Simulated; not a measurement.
# Cr3C2: one candidate structure, part 4 of 4

Aim: relax Cr3C2 from this start, structure listed in a database for this formula (Cmcm, No. 63), and see where it ends.

DFT PBE, scalar-relativistic, plane waves, PAW. Earlier steps stand in the parts before.

### 5 Changing settings: hubbard.sites [{species: Cr, l: d, u_eff: 1.0}], hubbard.double_counting fll

File input.yaml:

```yaml
crystal:
  lattice:
    - [1.4076991777, -4.6024582672, 0.0]
    - [1.4076991777, 4.6024582672, 0.0]
    - [0.0, 0.0, 6.9002767589]
  atoms:
    - { symbol: Cr, position: [0.5995782983, 0.4004217017, 0.25] }
    - { symbol: Cr, position: [0.8572397592, 0.1427602408, 0.4297857529] }
    - { symbol: Cr, position: [0.4004217017, 0.5995782983, 0.75] }
    - { symbol: Cr, position: [0.1427602408, 0.8572397592, 0.5702142471] }
    - { symbol: Cr, position: [0.8572397592, 0.1427602408, 0.0702142471] }
    - { symbol: Cr, position: [0.1427602408, 0.8572397592, 0.9297857529] }
    - { symbol: C, position: [0.2459448019, 0.7540551981, 0.25] }
    - { symbol: C, position: [0.7540551981, 0.2459448019, 0.75] }
    - { symbol: C, position: [0.5, 0.5, 0.5] }
    - { symbol: C, position: [0.5, 0.5, 0.0] }
basis:
  ecutwfc: 420
kpoints:
  mp_grid: { grid: [14, 14, 6] }
hamiltonian:
  xc: pbe
  hubbard: { sites: [{ species: Cr, l: d, u_eff: 1.0 }], double_counting: fll }
scf:
  occupations: { method: gaussian, width: 0.1 }
output:
  forces: true
  eigenvalues: true
  stress: true
```

Run with:

```sh
$ dft run input.yaml --threads 4 --pin off --max-ram 10240MiB --backend cpu --events-out ev --progress --plain --runs-dir out
```

The program printed (excerpt; [...] marks lines left out):

```text
Warning: RAYON_NUM_THREADS=4 ignored (pool sized by the plan → 4); use --threads N
Cr: projections on atomic orbitals take those of the free atom [Ne] 3s2 3p6 3d5 4s1, of charge +0.00 (hamiltonian.pseudopotentials.projection_atoms); the dataset's partial waves leave at most 7.0e-7 of an orbital's norm unspanned inside its sphere
[...]
  atom   5  Cr     0.00000000    -0.02309515    -0.01784554
  atom   6  Cr     0.00000000     0.02309515     0.01784554
  atom   7  C      0.00000000     0.00585749     0.00000000
  atom   8  C     -0.00000000    -0.00585749    -0.00000000
[...]
--- Stress (GPa, compression-positive) ---
       -0.047544       0.000000      -0.000000
        0.000000       0.210157       0.000000
        0.000000       0.000000      -0.268763
  P = ⅓ Tr σ = -0.0354 GPa (-0.354 kbar)
--- Band table (eV; the first three rows and the last of 228) ---
[...]
Occupation matrices written to <dir>
```

It took 19 s on 4 threads of Intel Xeon 6975P-C (Granite Rapids), shared host; peak memory 2 GiB.

```
    run     ending                                          energy change  pressure (GPa)  gap (eV)  force (eV/Å)  cycles  time
 step 4  converged                                                      0             0.0      0.00          0.00       -  60 s
variant  converged  +745.7 meV/atom (U changed: no physical gain or loss)             0.0      0.00          0.03      13  19 s
```

Changing the Hubbard U moves the energy by +745.7 meV/atom, and the largest force goes from 0.00 to 0.03 eV/Å. The U term adds an energy of its own, so the shift says nothing about which run is better.

### 6 Results

The summary covers parts 1 to 4. Changes of volume or cell count from the first structure of part 1.

Formation energies count from the elements, computed with the same settings in runs not shown here.

| quantity | value |
| --- | --- |
| cell (conventional) | a = 2.815 Å, b = 9.205 Å, c = 6.900 Å, α = 90.00°, β = 90.00°, γ = 90.00° |
| space group | Cmcm (No. 63) |
| volume | 8.94 Å³/atom |
| gap on the mesh | none (metal) |
| formation energy from the elements | -0.086 eV/atom |

What this shows: The space group stayed Cmcm, and from the first guess the volume went from 8.83 to 8.94 Å³/atom. With -0.09 eV/atom it lies under the elements, which doesn't yet make it stable against other compounds of them. A spin-polarised run here lost its starting moments, which speaks against magnetism, though one start doesn't rule it out.
